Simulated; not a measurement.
# LaSe5: what a guessed cell relaxes into

Aim: relax a trial structure of LaSe5 and see where it ends.

Program: an electronic-structure code. Level of theory: DFT PBE, scalar-relativistic, plane waves, PAW. These are calculated values, not measurements.

1 further run of the same task is left out (it didn't finish).

## (1) Starting point

Symmetry: P6/mmm, No. 191, hexagonal system. The conventional cell has a = 6.412 Å, b = 6.412 Å, c = 5.278 Å, α = 90.00°, β = 90.00°, γ = 120.00°. La (site symmetry 6/mmm) has 18 Se at 3.70 to 4.15 Å as nearest neighbours. Se (site symmetry mmm) has 8 Se at 3.21 to 3.22 Å and 4 La at 4.15 Å as nearest neighbours. Around Se (site symmetry -6m2) lie 9 Se at 3.22 to 3.70 Å and 3 La at 3.70 Å.

Coordinates:

```cif
data_structure
_symmetry_space_group_name_H-M 'P6/mmm'
_symmetry_Int_Tables_number 191
_cell_length_a 6.4125
_cell_length_b 6.4125
_cell_length_c 5.2776
_cell_angle_alpha 90.000
_cell_angle_beta 90.000
_cell_angle_gamma 120.000
_cell_volume 187.94
loop_
_atom_site_label
_atom_site_type_symbol
_atom_site_symmetry_multiplicity
_atom_site_Wyckoff_symbol
_atom_site_fract_x
_atom_site_fract_y
_atom_site_fract_z
_atom_site_occupancy
La1 La 1 a 0.00000 0.00000 0.00000 1
Se1 Se 3 g 0.00000 0.50000 0.50000 1
Se2 Se 2 c 0.33333 0.66667 0.00000 1
```

Recipe of the guess: species swapped into a database cell of GdRh5 (P6/mmm, No. 191), with La on the Gd sites and Se on the Rh sites. Lengths come from tabulated atomic sizes and are only a guess.

## (2) Probe: one point on a coarse mesh

File input.yaml:

```yaml
crystal:
  lattice:
    - [6.41247262, 0.0, 0.0]
    - [-3.20623631, 5.55336419, 0.0]
    - [0.0, 0.0, 5.27755184]
  atoms:
    - { symbol: La, position: [0.0, 0.0, 0.0] }
    - { symbol: Se, position: [0.0, 0.5, 0.5] }
    - { symbol: Se, position: [0.5, 0.5, 0.5] }
    - { symbol: Se, position: [0.33333333, 0.66666667, 0.0] }
    - { symbol: Se, position: [0.5, 0.0, 0.5] }
    - { symbol: Se, position: [0.66666667, 0.33333333, 0.0] }
basis:
  ecutwfc: 420
kpoints:
  mp_grid: { grid: [3, 3, 4] }
hamiltonian:
  xc: pbe
scf:
  occupations: { method: gaussian, width: 0.1 }
  lower_state_search: "off"
output:
  forces: true
  stress: true
  eigenvalues: true
```

Launch:

```sh
$ dft run input.yaml --threads 1 --pin off --max-ram 2048MiB --backend cpu --events-out ev --progress --plain --runs-dir out
```

The program printed, cut to the lines that bear on the results:

```text
[...]
SCF converged after 7 iterations
Free energy (F): -33595.015162 eV
[...]
E sigma→0 (E₀):  -33595.000205 eV
Entropy (-TS):   -0.029914 eV (-4.986 meV/atom)
Fermi energy:    7.143008 eV
[...]
--- Forces (eV/Å), atoms counted from 1 ---
  atom   1  La     0.00000000     0.00000000     0.00000000
  atom   2  Se     0.00000000     0.00000000     0.00000000
  atom   3  Se     0.00000000     0.00000000     0.00000000
  atom   4  Se     0.00000000     0.00000000    -0.00000000
  atom   5  Se     0.00000000    -0.00000000     0.00000000
  atom   6  Se    -0.00000000    -0.00000000     0.00000000
[...]
--- Stress (GPa, compression-positive) ---
       -9.687960      -0.000000       0.000000
        0.000000      -9.687960       0.000000
        0.000000       0.000000      -7.684606
  P = ⅓ Tr σ = -9.0202 GPa (-90.202 kbar)
--- Band table (eV; the first three rows and the last of 9) ---
[...]
```

Wall time 4.8 s (1 thread of Arm Neoverse V1, shared host); peak memory 0.45 GiB.

From the probe: pressure -9.0 GPa, largest force 0.00 eV/Å, gap on this mesh none (metal). A cheap, loose relaxation comes first.

## (3) A loose first relaxation

Changes to input.yaml since step 2:

```diff
@@ -25 +25,6 @@
   eigenvalues: true
+relax:
+  adjacent_minimum: "off"
+  f_tol: 0.04
+  max_steps: 70
+  cell: { stress_tol: 0.4 }
```

Launch:

```sh
$ dft run input.yaml --threads 1 --pin off --max-ram 2048MiB --backend cpu --events-out ev --progress --plain --runs-dir out
```

The program printed:

```text
Warning: RAYON_NUM_THREADS=1 ignored (pool sized by the plan → 1); use --threads N
Engine: dft, aarch64-unknown-linux-gnu
Pseudopotentials: kind: paw
Pseudopotential: La, paw, valence charge 11, recommended cutoff 420 eV (normal), La.paw
Pseudopotential: Se, paw, valence charge 16, recommended cutoff 420 eV (normal), Se.paw
Functional definition: PBE
  parameter kappa = 0.804
  parameter beta = 0.06672455060314922
  exchange = pbe_x(kappa = kappa, mu = beta*pi^2/3)
  correlation = pbe_c(beta = beta)
Crystal: 6 atoms, lattice volume = 187.938 Å³
Basis set: ecut = 420 eV, 3713 PW (Γ), exchange–correlation on 90×90×72 points (8 copies of the dense FFT grid, shifted against one another)
Bands: 55, of which v1, the nominal top of the filled ones, is band 46 counted from 1 (45 counted from 0)
Symmetry: 24 space group operations
Space group: P6/mmm (ITA 191), of the structure as read, at distance tolerance 5.7e-5 Å
k-points: 9 of 36
Non-local potential: La, projectors of the file, l = 0: 3, l = 1: 2, l = 2: 2, l = 3: 3
Non-local potential: Se, projectors of the file, l = 0: 2, l = 1: 2, l = 2: 3, l = 3: 1
PAW form: soft (Blöchl's): semilocal exchange-correlation on the pseudo side does not see the compensation charge
PAW one-centre angular grid: La, 590 points (default); XC on 64 Gauss nodes
PAW one-centre angular grid: Se, 590 points (default); XC on 64 Gauss nodes
Initial density: superposition of atomic densities (neutral atoms: chi_scale 0, normalization atom), corrected by the library's trained network
Initial wavefunctions: pseudopotential atomic-orbital guess
Functional: x = pbe(κ = 0.804, μ = 0.2195149727645171), c = pbe(β = 0.06672455060314922)
SCF iter   1: F=—  HF=-33595.023167 eV  |F-HF|=—  |Δ(HF+E_count)|=         —  Δρ=3.79e-3  dr2=4.56e-2  ethr=1.77e-3  ⟨swp⟩=4.8  Hψ=1422  notcnv=0
preconditioner: auto → LDOS  [metal: Δε(μ)=0.065 eV  Ē_g=5.835 eV  σ=0.100 eV  W_gap=0.35  n_scr=46 (ndim 8)  ℏωp=15.6 eV  f_vac=0.031  D(μ)=5.89/eV (n_scr^D=44)  β→1.0]
SCF iter   2: F=—  HF=-33595.017232 eV  |F-HF|=—  |Δ(HF+E_count)|=   5.93e-3  Δρ=1.60e-3  dr2=1.08e-2  ethr=5.01e-5  ⟨swp⟩=2.0  Hψ=775  notcnv=0  defer=4
SCF iter   3: F=—  HF=-33595.015605 eV  |F-HF|=—  |Δ(HF+E_count)|=   1.63e-3  Δρ=6.60e-4  dr2=2.26e-3  ethr=1.19e-5  ⟨swp⟩=2.0  Hψ=592  notcnv=0  defer=4
SCF iter   4: F=—  HF=-33595.015344 eV  |F-HF|=—  |Δ(HF+E_count)|=   2.61e-4  Δρ=4.31e-4  dr2=4.81e-4  ethr=2.48e-6  ⟨swp⟩=2.0  Hψ=585  notcnv=0  defer=4
SCF iter   5: F=—  HF=-33595.015255 eV  |F-HF|=—  |Δ(HF+E_count)|=   8.90e-5  Δρ=7.18e-5  dr2=1.87e-5  ethr=5.29e-7  ⟨swp⟩=2.0  Hψ=607  notcnv=0  defer=4
SCF iter   6: F=—  HF=-33595.015162 eV  |F-HF|=—  |Δ(HF+E_count)|=   9.28e-5  Δρ=1.14e-5  dr2=4.81e-7  ethr=2.05e-8  ⟨swp⟩=2.0  Hψ=595  notcnv=0  defer=4
SCF iter   7: F=-33595.015162 eV  HF=-33595.015162 eV  |F-HF|=9.25e-9  |Δ(HF+E_count)|=   3.61e-8  Δρ=2.00e-6  dr2=1.00e-8  ethr=1.10e-10  ⟨swp⟩=7.2  Hψ=2002  notcnv=0
SCF 1 converged in 7 iterations: F = -33595.015162 eV  dr2 = 1.00e-8
relax step   1: F+E_penalty+E_count = -33595.01516211 eV  Δ(F+E_penalty+E_count) = +0.000e0 eV  max|allowed force component| = 1.484e-17 eV/Å  Δτ_max = 0.0000 Å  P = -9.020 GPa  Ω = 187.938 Å³  (7 SCF iters, dr2 threshold 1.00e-7 eV, accepted)
Crystal: 6 atoms, lattice volume = 163.962 Å³
Basis set: ecut = 420 eV, 3239 PW (Γ), exchange–correlation on 90×90×72 points (8 copies of the dense FFT grid, shifted against one another)
Initial density: handed on by an earlier stage of this run
Initial wavefunctions: those handed on with the density
iter 1 solved again at ethr=2.25e-3 eV; its pass at ethr=3.10e-3 eV (dr2=2.05e0 eV) is discarded
SCF iter   1: F=—  HF=-33596.361202 eV  |F-HF|=—  |Δ(HF+E_count)|=         —  Δρ=1.95e-2  dr2=2.04e0  ethr=2.25e-3  ⟨swp⟩=1.0  Hψ=2247  notcnv=0
preconditioner: auto → LDOS  [metal: Δε(μ)=0.074 eV  Ē_g=7.999 eV  σ=0.100 eV  W_gap=0.38  n_scr=46 (ndim 8)  ℏωp=18.1 eV  f_vac=0.024  D(μ)=6.72/eV (n_scr^D=58)  β→1.0]
SCF iter   2: F=—  HF=-33596.209395 eV  |F-HF|=—  |Δ(HF+E_count)|=   1.52e-1  Δρ=6.67e-3  dr2=9.06e-2  ethr=2.25e-3  ⟨swp⟩=2.4  Hψ=803  notcnv=0
SCF iter   3: F=—  HF=-33596.195313 eV  |F-HF|=—  |Δ(HF+E_count)|=   1.41e-2  Δρ=2.28e-3  dr2=8.41e-3  ethr=9.96e-5  ⟨swp⟩=2.7  Hψ=848  notcnv=0  defer=1
SCF iter   4: F=—  HF=-33596.193247 eV  |F-HF|=—  |Δ(HF+E_count)|=   2.07e-3  Δρ=5.56e-4  dr2=9.25e-4  ethr=9.25e-6  ⟨swp⟩=2.3  Hψ=934  notcnv=0  defer=2
SCF iter   5: F=—  HF=-33596.193124 eV  |F-HF|=—  |Δ(HF+E_count)|=   1.23e-4  Δρ=1.98e-4  dr2=1.98e-4  ethr=1.02e-6  ⟨swp⟩=2.0  Hψ=763  notcnv=0  defer=2
SCF iter   6: F=—  HF=-33596.192977 eV  |F-HF|=—  |Δ(HF+E_count)|=   1.47e-4  Δρ=1.11e-4  dr2=5.28e-5  ethr=2.18e-7  ⟨swp⟩=2.0  Hψ=819  notcnv=0  defer=3
SCF iter   7: F=—  HF=-33596.192969 eV  |F-HF|=—  |Δ(HF+E_count)|=   7.62e-6  Δρ=3.53e-5  dr2=4.62e-6  ethr=5.80e-8  ⟨swp⟩=2.0  Hψ=542  notcnv=0  defer=3
SCF iter   8: F=-33596.192968 eV  HF=-33596.192968 eV  |F-HF|=4.62e-7  |Δ(HF+E_count)|=   6.83e-7  Δρ=1.29e-5  dr2=5.27e-7  ethr=6.59e-10  ⟨swp⟩=6.4  Hψ=2162  notcnv=0
SCF 2 converged in 8 iterations: F = -33596.192968 eV  dr2 = 5.27e-7
relax step   2: F+E_penalty+E_count = -33596.19296799 eV  Δ(F+E_penalty+E_count) = -1.178e0 eV  max|allowed force component| = 4.838e-17 eV/Å  Δτ_max = 0.0000 Å  P = -5.934 GPa  Ω = 163.962 Å³  energy of the carried Pulay correction = +9.757e-4 eV  (8 SCF iters, dr2 threshold 6.00e-7 eV, accepted)
Crystal: 6 atoms, lattice volume = 142.786 Å³
Basis set: ecut = 420 eV, 2801 PW (Γ), exchange–correlation on 90×90×72 points (8 copies of the dense FFT grid, shifted against one another)
iter 1 solved again at ethr=1.33e-3 eV; its pass at ethr=3.10e-3 eV (dr2=1.21e0 eV) is discarded
SCF iter   1: F=—  HF=-33596.778599 eV  |F-HF|=—  |Δ(HF+E_count)|=         —  Δρ=1.48e-2  dr2=1.22e0  ethr=1.33e-3  ⟨swp⟩=1.0  Hψ=2238  notcnv=0
preconditioner: auto → LDOS  [metal: Δε(μ)=0.102 eV  Ē_g=8.504 eV  σ=0.100 eV  W_gap=0.46  n_scr=44 (ndim 8)  ℏωp=19.4 eV  f_vac=0.015  D(μ)=5.33/eV (n_scr^D=46)  β→1.0]
SCF iter   2: F=—  HF=-33596.629100 eV  |F-HF|=—  |Δ(HF+E_count)|=   1.49e-1  Δρ=5.21e-3  dr2=5.83e-2  ethr=1.33e-3  ⟨swp⟩=2.8  Hψ=871  notcnv=0  defer=1
SCF iter   3: F=—  HF=-33596.617045 eV  |F-HF|=—  |Δ(HF+E_count)|=   1.21e-2  Δρ=2.09e-3  dr2=1.50e-2  ethr=6.40e-5  ⟨swp⟩=2.4  Hψ=762  notcnv=0  defer=1
SCF iter   4: F=—  HF=-33596.614772 eV  |F-HF|=—  |Δ(HF+E_count)|=   2.27e-3  Δρ=7.19e-4  dr2=2.42e-3  ethr=1.64e-5  ⟨swp⟩=2.0  Hψ=600  notcnv=0  defer=1
SCF iter   5: F=—  HF=-33596.614308 eV  |F-HF|=—  |Δ(HF+E_count)|=   4.64e-4  Δρ=2.74e-4  dr2=4.09e-4  ethr=2.66e-6  ⟨swp⟩=2.2  Hψ=933  notcnv=0  defer=1
SCF iter   6: F=—  HF=-33596.614185 eV  |F-HF|=—  |Δ(HF+E_count)|=   1.23e-4  Δρ=1.09e-4  dr2=4.14e-5  ethr=4.50e-7  ⟨swp⟩=2.0  Hψ=858  notcnv=0  defer=5
SCF iter   7: F=-33596.614178 eV  HF=-33596.614178 eV  |F-HF|=4.50e-8  |Δ(HF+E_count)|=   7.16e-6  Δρ=1.29e-5  dr2=1.98e-7  ethr=6.59e-10  ⟨swp⟩=6.4  Hψ=2408  notcnv=0
SCF 3 converged in 7 iterations: F = -33596.614178 eV  dr2 = 1.98e-7
relax step   3: F+E_penalty+E_count = -33596.61417780 eV  Δ(F+E_penalty+E_count) = -4.212e-1 eV  max|allowed force component| = 6.650e-18 eV/Å  Δτ_max = 0.0000 Å  P = +0.586 GPa  Ω = 142.786 Å³  energy of the carried Pulay correction = +1.954e-3 eV  (7 SCF iters, dr2 threshold 6.00e-7 eV, accepted)
Crystal: 6 atoms, lattice volume = 144.338 Å³
Basis set: ecut = 420 eV, 2837 PW (Γ), exchange–correlation on 90×90×72 points (8 copies of the dense FFT grid, shifted against one another)
iter 1 solved again at ethr=5.68e-6 eV; its pass at ethr=3.10e-3 eV (dr2=5.16e-3 eV) is discarded
SCF iter   1: F=—  HF=-33596.617552 eV  |F-HF|=—  |Δ(HF+E_count)|=         —  Δρ=8.94e-4  dr2=5.10e-3  ethr=5.68e-6  ⟨swp⟩=2.0  Hψ=1967  notcnv=0
preconditioner: auto → LDOS  [insulator: Δε(μ)=0.114 eV  Ē_g=8.855 eV  σ=0.100 eV  W_gap=0.50  n_scr=44 (ndim 8)  ℏωp=19.3 eV  f_vac=0.021  D(μ)=4.94/eV (n_scr^D=26)  ε∞_Penn≈5.8  β→1.0]
SCF iter   2: F=—  HF=-33596.616813 eV  |F-HF|=—  |Δ(HF+E_count)|=   7.39e-4  Δρ=7.69e-4  dr2=1.25e-3  ethr=5.60e-6  ⟨swp⟩=2.2  Hψ=750  notcnv=0
SCF iter   3: F=—  HF=-33596.616592 eV  |F-HF|=—  |Δ(HF+E_count)|=   2.21e-4  Δρ=2.65e-4  dr2=2.29e-4  ethr=1.37e-6  ⟨swp⟩=2.2  Hψ=758  notcnv=0
SCF iter   4: F=—  HF=-33596.616546 eV  |F-HF|=—  |Δ(HF+E_count)|=   4.61e-5  Δρ=6.38e-5  dr2=2.03e-5  ethr=2.51e-7  ⟨swp⟩=2.0  Hψ=636  notcnv=0
SCF iter   5: F=—  HF=-33596.616543 eV  |F-HF|=—  |Δ(HF+E_count)|=   3.73e-6  Δρ=1.28e-5  dr2=6.89e-7  ethr=2.23e-8  ⟨swp⟩=2.0  Hψ=584  notcnv=0
SCF iter   6: F=-33596.616542 eV  HF=-33596.616543 eV  |F-HF|=1.92e-8  |Δ(HF+E_count)|=   1.68e-7  Δρ=2.16e-6  dr2=1.03e-8  ethr=6.59e-10  ⟨swp⟩=6.0  Hψ=1934  notcnv=0
SCF 4 converged in 6 iterations: F = -33596.616542 eV  dr2 = 1.03e-8
relax step   4: F+E_penalty+E_count = -33596.61654248 eV  Δ(F+E_penalty+E_count) = -2.365e-3 eV  max|allowed force component| = 1.927e-17 eV/Å  Δτ_max = 0.0000 Å  P = -0.078 GPa  Ω = 144.338 Å³  energy of the carried Pulay correction = +1.878e-3 eV  (6 SCF iters, dr2 threshold 6.00e-7 eV, accepted)
Basis set: ecut = 420 eV, 2837 PW (Γ), exchange–correlation on 80×80×72 points (8 copies of the dense FFT grid, shifted against one another)
Initial wavefunctions: pseudopotential atomic-orbital guess (no wavefunctions were taken with the density)
iter 1 solved again at ethr=2.47e-8 eV; its pass at ethr=3.10e-3 eV (dr2=2.25e-5 eV) is discarded
SCF iter   1: F=—  HF=-33596.614479 eV  |F-HF|=—  |Δ(HF+E_count)|=         —  Δρ=9.71e-5  dr2=1.54e-6  ethr=2.47e-8  ⟨swp⟩=3.1  Hψ=3013  notcnv=0
preconditioner: auto → LDOS  [metal: Δε(μ)=0.111 eV  Ē_g=8.824 eV  σ=0.100 eV  W_gap=0.49  n_scr=44 (ndim 8)  ℏωp=19.3 eV  f_vac=0.021  D(μ)=5.00/eV (n_scr^D=32)  β→1.0]
SCF iter   2: F=—  HF=-33596.614506 eV  |F-HF|=—  |Δ(HF+E_count)|=   2.74e-5  Δρ=1.81e-5  dr2=5.82e-7  ethr=1.70e-9  ⟨swp⟩=3.2  Hψ=1083  notcnv=0
SCF iter   3: F=—  HF=-33596.614504 eV  |F-HF|=—  |Δ(HF+E_count)|=   2.38e-6  Δρ=8.06e-6  dr2=7.85e-8  ethr=6.39e-10  ⟨swp⟩=2.7  Hψ=937  notcnv=0
SCF iter   4: F=—  HF=-33596.614504 eV  |F-HF|=—  |Δ(HF+E_count)|=   1.39e-8  Δρ=2.22e-6  dr2=5.34e-9  ethr=8.63e-11  ⟨swp⟩=2.0  Hψ=902  notcnv=0
SCF iter   5: F=-33596.614504 eV  HF=-33596.614504 eV  |F-HF|=5.82e-11  |Δ(HF+E_count)|=  4.73e-10  Δρ=4.97e-7  dr2=2.84e-10  ethr=4.22e-12  ⟨swp⟩=4.1  Hψ=1696  notcnv=0
SCF 5 converged in 5 iterations: F = -33596.614504 eV  dr2 = 2.84e-10
relax step   5: F+E_penalty+E_count = -33596.61450404 eV  Δ(F+E_penalty+E_count) = +2.038e-3 eV  max|allowed force component| = 1.715e-17 eV/Å  Δτ_max = 0.0000 Å  P = -0.079 GPa  Ω = 144.338 Å³  stress off target by 8.59e-2 GPa  SCF on the basis re-selected at this cell (its energy is not comparable with the rows above)  (5 SCF iters)
basis re-selected at this cell: Δ(F+E_penalty+E_count) = +2.038e-3 eV, ΔP = -0.000 GPa vs the last step (what re-selecting the basis moved, of the pressure what is left beyond the Pulay correction that the steps carried, after the strain that the cell walked since its last selection, with what the two solves' SCF thresholds leave and, on support functions, any second-order correction that the steps lacked; it is no measure of the basis error at this ecutwfc). The dense FFT grid was sized anew with the basis: this SCF ran on 40×40×36 points, the steps before it on 45×45×36, so part of this shift can come from that change (see relax.cell in the input reference). This SCF's stress stands 8.59e-2 GPa from its target on what of the cell is left free (relax.cell.stress_tol is 4.00e-1 GPa) and its largest allowed force component is 1.72e-17 eV/Å (relax.f_tol is 4.00e-2 eV/Å): within both
SCF converged after 5 iterations
Free energy (F): -33596.614504 eV
Harris-Foulkes:  -33596.614504 eV  (|F-HF|=5.82e-11)
Internal energy: -33596.589519 eV  (E = F + TS)
E sigma→0 (E₀):  -33596.602012 eV
Entropy (-TS):   -0.024985 eV (-4.164 meV/atom)
Fermi energy:    10.773104 eV
--- Per-component energies (eV) ---
  E_band       = -1792.028747
  E_kinetic    = 775.116394
  E_local      = -12446.827247  (includes V_loc(G=0)·N_el)
  E_nonlocal   = -2873.714747
  E_hartree    = 6183.317559
  E_xc         = -657.401883
  E_vxc        = -634.647840  (∫ρ·V_xc dr)
  E_paw        = -14978.354927  (= ΣΔE_a)
  E_vpaw       = 1021.413771  (= ΣTr[D̂ρ^β])
  E_aug_tail   = -0.003007  (compensation charges beyond the density's cutoff)
  E_ewald      = -9598.721661
  E_smearing   = -0.024985  (= −TS)
  E_closure    = 0.000000  (closes the sum)
  Σ components = -33596.614504   (vs F -33596.614504, Δ=0.00e0)
--- Forces (eV/Å), atoms counted from 1 ---
  atom   1  La    -0.00000000    -0.00000000     0.00000000
  atom   2  Se     0.00000000     0.00000000     0.00000000
  atom   3  Se     0.00000000     0.00000000     0.00000000
  atom   4  Se     0.00000000     0.00000000     0.00000000
  atom   5  Se    -0.00000000     0.00000000     0.00000000
  atom   6  Se    -0.00000000    -0.00000000    -0.00000000
  max |Σ_I F_I| component: 4.63e-18 eV/Å
--- Stress (GPa, compression-positive) ---
       -0.085867      -0.000000       0.000000
        0.000000      -0.085867      -0.000000
        0.000000      -0.000000      -0.063905
  P = ⅓ Tr σ = -0.0785 GPa (-0.785 kbar)
--- Band table (eV; the first three rows and the last of 9) ---
  k-point 0: bands = ["-37.4818", "-37.4676", "-37.4676", "-37.4630", "-37.4576", "-37.4576", "-37.4206", "-37.4206", "-37.4042", "-37.3566", "-37.3566", "-37.3544", "-37.3518", "-37.3486", "-37.3486", "-37.2534", "-37.2524", "-37.2055", "-37.2055", "-37.2048", "-37.2048", "-37.0680", "-37.0680", "-37.0668", "-37.0668", "-22.8479", "-6.5827", "-6.4421", "-6.4421", "-4.8277", "-1.6894", "-1.3708", "-1.3708", "-1.2680", "4.5134", "5.0822", "6.1305", "6.1305", "7.2065", "7.2065", "8.2254", "8.7898", "8.7898", "10.1337", "10.1337", "10.8996", "11.7511", "11.9993", "12.0335", "12.0335", "12.0599", "12.0652", "12.0652", "12.1226", "12.1226"]
  k-point 1: bands = ["-37.4818", "-37.4676", "-37.4676", "-37.4632", "-37.4575", "-37.4575", "-37.4206", "-37.4206", "-37.4042", "-37.3566", "-37.3566", "-37.3544", "-37.3517", "-37.3487", "-37.3487", "-37.2535", "-37.2522", "-37.2054", "-37.2054", "-37.2049", "-37.2049", "-37.0680", "-37.0680", "-37.0668", "-37.0668", "-22.8471", "-6.6264", "-6.4382", "-6.4382", "-4.5238", "-2.0257", "-1.5835", "-1.3128", "-1.3128", "4.1387", "5.8685", "6.0850", "6.0850", "6.1403", "6.1403", "9.6691", "9.6691", "9.8304", "10.4516", "10.4516", "11.5921", "11.8409", "11.8963", "11.9747", "11.9747", "12.0551", "12.0551", "12.0604", "12.1886", "12.2602"]
  k-point 2: bands = ["-37.4818", "-37.4676", "-37.4676", "-37.4633", "-37.4574", "-37.4574", "-37.4206", "-37.4206", "-37.4042", "-37.3566", "-37.3566", "-37.3544", "-37.3516", "-37.3488", "-37.3488", "-37.2535", "-37.2520", "-37.2053", "-37.2053", "-37.2050", "-37.2050", "-37.0680", "-37.0680", "-37.0668", "-37.0668", "-22.8463", "-6.6666", "-6.4342", "-6.4342", "-4.0032", "-2.8996", "-1.4663", "-1.2519", "-1.2519", "3.4910", "5.4683", "5.4683", "6.1484", "6.1484", "8.4268", "9.1567", "9.3678", "9.3678", "11.4909", "11.8676", "11.8676", "11.9340", "11.9582", "11.9582", "11.9736", "11.9736", "12.0223", "12.0609", "12.0900", "12.6823"]
  k-point 8: bands = ["-37.4744", "-37.4744", "-37.4667", "-37.4604", "-37.4604", "-37.4574", "-37.4215", "-37.4127", "-37.4127", "-37.3567", "-37.3555", "-37.3555", "-37.3502", "-37.3502", "-37.3489", "-37.2528", "-37.2528", "-37.2054", "-37.2052", "-37.2052", "-37.2050", "-37.0685", "-37.0674", "-37.0674", "-37.0662", "-22.8455", "-6.6346", "-6.4912", "-6.4912", "-3.0292", "-3.0292", "-2.1501", "-2.1501", "-1.3588", "5.2532", "6.2819", "6.2819", "7.2247", "7.2247", "7.2310", "9.1497", "9.1497", "10.0156", "10.2445", "10.2445", "10.9527", "11.0517", "11.0517", "11.1702", "11.8685", "12.0113", "12.0113", "12.0323", "12.0727", "12.0727"]
--- Relaxed structure (4 steps of the walk, 4 accepted, 1 SCFs on fresh bases) ---
  F+E_penalty+E_count = -33596.61450404 eV   max|allowed force component| = 1.715e-17 eV/Å   (the final SCF, on the basis selected at the relaxed cell)
  cell:  # Å, volume = 144.3380 Å³
    - [5.806119200380241, 4.5995993041884866e-33, 1.8719040578988038e-17]
    - [-2.9030596001901205, 5.02824672492988, -9.359520289494019e-18]
    - [1.5406023994938043e-17, -2.3659578381039474e-34, 4.943998151921565]
  atoms:
    - { symbol: La, position: [1.6443258373991152e-35, 1.0380041939340359e-34, 5.306037438422467e-37] }
    - { symbol: Se, position: [5.418444543490343e-17, 0.5000000000000001, 0.5] }
    - { symbol: Se, position: [0.5, 0.5000000000000001, 0.5] }
    - { symbol: Se, position: [0.3333333333333334, 0.6666666666666669, 4.973252734217052e-36] }
    - { symbol: Se, position: [0.5, 1.0596794555243162e-35, 0.5] }
    - { symbol: Se, position: [0.6666666666666666, 0.3333333333333334, 3.851859888774472e-34] }
```

It took 29 s on 1 thread of Arm Neoverse V1, shared host; peak memory 0.46 GiB.

Relaxation path:

| step | energy from step 1 (eV/cell) | largest force component (eV/Å) | pressure (GPa) | volume (Å³) |
| --- | --- | --- | --- | --- |
| 1 | 0.0000 | 0.0000 | -9.02 | 187.94 |
| 2 | -1.1778 | 0.0000 | -5.93 | 163.96 |
| 3 | -1.5990 | 0.0000 | 0.59 | 142.79 |
| 4 | -1.6014 | 0.0000 | -0.08 | 144.34 |
| 5 | -1.5993 | 0.0000 | -0.08 | 144.34 |

Step 1 is the start. Step 5 repeats the geometry before it on a plane-wave basis chosen anew for that cell, so its energy need not be comparable with the rows above.

|  | before | after | change |
| --- | --- | --- | --- |
| a (Å) | 6.412 | 5.806 | -9.5 % |
| b (Å) | 6.412 | 5.806 | -9.5 % |
| c (Å) | 5.278 | 4.944 | -6.3 % |
| volume (Å³/atom) | 31.32 | 24.06 | -23.2 % |
| shortest distance (Å) | 3.206 | 2.903 | -9.5 % |
| space group (0.01 Å) | P6/mmm | P6/mmm | same |

The run keeps the 24 symmetry operations of the start, so it could not have lowered the symmetry.

(Part 1 of 4 ends here.)
